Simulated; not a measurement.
**Ionisation energy and size from Zn³⁺ to Mo³⁺**

How do ionisation energy and radius run along this set of elements? Each needs two runs, the species and its ion; the difference of their energies is the Δ-SCF value.

The numbers are computed with a radial shooting solver on a logarithmic mesh, Libxc functionals (Dirac Kohn-Sham, PBE, spin-unpolarised, spherical densities, finite nucleus; open shells fill j = l - 1/2 first), except any that are marked as measured or tabulated.

## Step 1: Starting point

| Item | Value |
| --- | --- |
| species | Zn³⁺, Ga³⁺, Ge³⁺, As³⁺, Se³⁺, Br³⁺, Kr³⁺, Rb³⁺, Sr³⁺, Zr³⁺, Nb³⁺, Mo³⁺ |
| runs | 24, each species and its next ion |

## Step 2: Zn³⁺, [Ar] 3d9

Settings of this run:

```text
Z 30
configuration [Ar] 3d9
relativity Dirac
functional pbe,pbe
spin unpolarised
j_filling energy
nucleus finite rms 3.9283 fm
c 137.035999084
```

## Step 3: Zn⁴⁺, [Ar] 3d8

Changes since step 2:

```diff
@@ -1,3 +1,3 @@
 Z 30
-configuration [Ar] 3d9
+configuration [Ar] 3d8
 relativity Dirac
```

## Step 4: Ga³⁺, [Ar] 3d10

Settings of this run:

```text
Z 31
configuration [Ar] 3d10
relativity Dirac
functional pbe,pbe
spin unpolarised
j_filling energy
nucleus finite rms 3.9973 fm
c 137.035999084
```

## Step 5: Ga⁴⁺, [Ar] 3d9

Changes since step 4:

```diff
@@ -1,3 +1,3 @@
 Z 31
-configuration [Ar] 3d10
+configuration [Ar] 3d9
 relativity Dirac
```

## Step 6: Ge³⁺, [Ar] 3d10 4s1

Settings of this run:

```text
Z 32
configuration [Ar] 3d10 4s1
relativity Dirac
functional pbe,pbe
spin unpolarised
j_filling energy
nucleus finite rms 4.0742 fm
c 137.035999084
```

## Step 7: Ge⁴⁺, [Ar] 3d10

Changes since step 6:

```diff
@@ -1,3 +1,3 @@
 Z 32
-configuration [Ar] 3d10 4s1
+configuration [Ar] 3d10
 relativity Dirac
```

## Step 8: As³⁺, [Ar] 3d10 4s2

Settings of this run:

```text
Z 33
configuration [Ar] 3d10 4s2
relativity Dirac
functional pbe,pbe
spin unpolarised
j_filling energy
nucleus finite rms 4.0968 fm
c 137.035999084
```

## Step 9: As⁴⁺, [Ar] 3d10 4s1

Changes since step 8:

```diff
@@ -1,3 +1,3 @@
 Z 33
-configuration [Ar] 3d10 4s2
+configuration [Ar] 3d10 4s1
 relativity Dirac
```

## Step 10: Se³⁺, [Ar] 3d10 4s2 4p1

Settings of this run:

```text
Z 34
configuration [Ar] 3d10 4s2 4p1
relativity Dirac
functional pbe,pbe
spin unpolarised
j_filling energy
nucleus finite rms 4.14 fm
c 137.035999084
```

## Step 11: Se⁴⁺, [Ar] 3d10 4s2

Changes since step 10:

```diff
@@ -1,3 +1,3 @@
 Z 34
-configuration [Ar] 3d10 4s2 4p1
+configuration [Ar] 3d10 4s2
 relativity Dirac
```

## Step 12: Br³⁺, [Ar] 3d10 4s2 4p2

Settings of this run:

```text
Z 35
configuration [Ar] 3d10 4s2 4p2
relativity Dirac
functional pbe,pbe
spin unpolarised
j_filling energy
nucleus finite rms 4.1629 fm
c 137.035999084
```

## Step 13: Br⁴⁺, [Ar] 3d10 4s2 4p1

Changes since step 12:

```diff
@@ -1,3 +1,3 @@
 Z 35
-configuration [Ar] 3d10 4s2 4p2
+configuration [Ar] 3d10 4s2 4p1
 relativity Dirac
```

## Step 14: Kr³⁺, [Ar] 3d10 4s2 4p3

Settings of this run:

```text
Z 36
configuration [Ar] 3d10 4s2 4p3
relativity Dirac
functional pbe,pbe
spin unpolarised
j_filling energy
nucleus finite rms 4.1884 fm
c 137.035999084
```

## Step 15: Kr⁴⁺, [Ar] 3d10 4s2 4p2

Changes since step 14:

```diff
@@ -1,3 +1,3 @@
 Z 36
-configuration [Ar] 3d10 4s2 4p3
+configuration [Ar] 3d10 4s2 4p2
 relativity Dirac
```

## Step 16: Rb³⁺, [Ar] 3d10 4s2 4p4

Settings of this run:

```text
Z 37
configuration [Ar] 3d10 4s2 4p4
relativity Dirac
functional pbe,pbe
spin unpolarised
j_filling energy
nucleus finite rms 4.2036 fm
c 137.035999084
```

## Step 17: Rb⁴⁺, [Ar] 3d10 4s2 4p3

Changes since step 16:

```diff
@@ -1,3 +1,3 @@
 Z 37
-configuration [Ar] 3d10 4s2 4p4
+configuration [Ar] 3d10 4s2 4p3
 relativity Dirac
```

## Step 18: Sr³⁺, [Ar] 3d10 4s2 4p5

Settings of this run:

```text
Z 38
configuration [Ar] 3d10 4s2 4p5
relativity Dirac
functional pbe,pbe
spin unpolarised
j_filling energy
nucleus finite rms 4.224 fm
c 137.035999084
```

## Step 19: Sr⁴⁺, [Ar] 3d10 4s2 4p4

Changes since step 18:

```diff
@@ -1,3 +1,3 @@
 Z 38
-configuration [Ar] 3d10 4s2 4p5
+configuration [Ar] 3d10 4s2 4p4
 relativity Dirac
```

## Step 20: Zr³⁺, [Kr] 4d1

Settings of this run:

```text
Z 40
configuration [Kr] 4d1
relativity Dirac
functional pbe,pbe
spin unpolarised
j_filling energy
nucleus finite rms 4.2694 fm
c 137.035999084
```

## Step 21: Zr⁴⁺, [Kr]

Changes since step 20:

```diff
@@ -1,3 +1,3 @@
 Z 40
-configuration [Kr] 4d1
+configuration [Kr]
 relativity Dirac
```

## Step 22: Nb³⁺, [Kr] 4d2

Settings of this run:

```text
Z 41
configuration [Kr] 4d2
relativity Dirac
functional pbe,pbe
spin unpolarised
j_filling energy
nucleus finite rms 4.324 fm
c 137.035999084
```

## Step 23: Nb⁴⁺, [Kr] 4d1

Changes since step 22:

```diff
@@ -1,3 +1,3 @@
 Z 41
-configuration [Kr] 4d2
+configuration [Kr] 4d1
 relativity Dirac
```

## Step 24: Mo³⁺, [Kr] 4d3

Settings of this run:

```text
Z 42
configuration [Kr] 4d3
relativity Dirac
functional pbe,pbe
spin unpolarised
j_filling energy
nucleus finite rms 4.4091 fm
c 137.035999084
```

## Step 25: Mo⁴⁺, [Kr] 4d2

Changes since step 24:

```diff
@@ -1,3 +1,3 @@
 Z 42
-configuration [Kr] 4d3
+configuration [Kr] 4d2
 relativity Dirac
```

Before running it: what results should come out? Wanted: for each run, species; configuration; Δ-SCF; NIST; −ε(HOMO); its level; widest level; its <r>.

As calculated:

| species | configuration | Δ-SCF (eV) | NIST (eV) | −ε(HOMO) (eV) | its level | widest level | its <r> (bohr) |
| --- | --- | --- | --- | --- | --- | --- | --- |
| Zn³⁺ | [Ar] 3d9 | 61.628 | 59.57 (exp.) | 50.542 | 3d5/2 | 3d5/2 | 0.822 |
| Ga³⁺ | [Ar] 3d10 | 63.672 | 63.24 (exp.) | 52.291 | 3d5/2 | 3d5/2 | 0.789 |
| Ge³⁺ | [Ar] 3d10 4s1 | 46.341 | 45.716 (exp.) | 40.450 | 4s1/2 | 4s1/2 | 1.85 |
| As³⁺ | [Ar] 3d10 4s2 | 50.647 | 50.2 (exp.) | 44.425 | 4s1/2 | 4s1/2 | 1.74 |
| Se³⁺ | [Ar] 3d10 4s2 4p1 | 42.586 | 42.947 (exp.) | 36.757 | 4p1/2 | 4p1/2 | 1.87 |
| Br³⁺ | [Ar] 3d10 4s2 4p2 | 46.462 | 47.78 (exp.) | 40.261 | 4p1/2 | 4p1/2 | 1.75 |
| Kr³⁺ | [Ar] 3d10 4s2 4p3 | 49.398 | 50.9 (exp.) | 42.936 | 4p3/2 | 4p3/2 | 1.67 |
| Rb³⁺ | [Ar] 3d10 4s2 4p4 | 53.122 | 52.2 (semi-emp.) | 46.323 | 4p3/2 | 4p3/2 | 1.58 |
| Sr³⁺ | [Ar] 3d10 4s2 4p5 | 56.835 | 56.280 (semi-emp.) | 49.710 | 4p3/2 | 4p3/2 | 1.50 |
| Zr³⁺ | [Kr] 4d1 | 34.325 | 34.418 (exp.) | 28.291 | 4d3/2 | 4d3/2 | 1.83 |
| Nb³⁺ | [Kr] 4d2 | 37.020 | 37.61 (exp.) | 30.689 | 4d3/2 | 4d3/2 | 1.71 |
| Mo³⁺ | [Kr] 4d3 | 39.626 | 40.3 (semi-emp.) | 33.006 | 4d3/2 | 4d3/2 | 1.60 |

What this shows: Reference values: NIST Atomic Spectra Database (exp. measured, semi-emp. semi-empirical, theory a theoretical value adopted there). By these runs, which need not match the measured order, Ga³⁺ holds its electron most tightly (63.672 eV) and Zr³⁺ least (34.325 eV); the widest outer orbital is the 4p1/2 of Se³⁺. Against the measured or semi-empirical entries the Δ-SCF values err by -0.1 % on average (signed), at worst +3.4 % (Zn³⁺). Elements between those listed are not part of this session, or gave no valid solution. Spin polarisation and multiplet splitting are left out, so open shells lie too high by an amount that depends on their filling.

**Sources of the measured values.**

From NIST Atomic Spectra Database: ionisation energy of Zn³⁺ 59.573 ± 0.019 eV; ionisation energy of Ga³⁺ 63.241 ± 0.009 eV; ionisation energy of Ge³⁺ 45.7155 eV; ionisation energy of As³⁺ 50.15 ± 0.06 eV; ionisation energy of Se³⁺ 42.947 eV; ionisation energy of Br³⁺ 47.782 ± 0.012 eV; ionisation energy of Kr³⁺ 50.85 ± 0.11 eV; ionisation energy of Zr³⁺ 34.4184 eV.

Run times: 24 timed runs behind this took 0.11 to 0.14 s of wall time each (median 0.13 s), on one thread (processor not recorded).
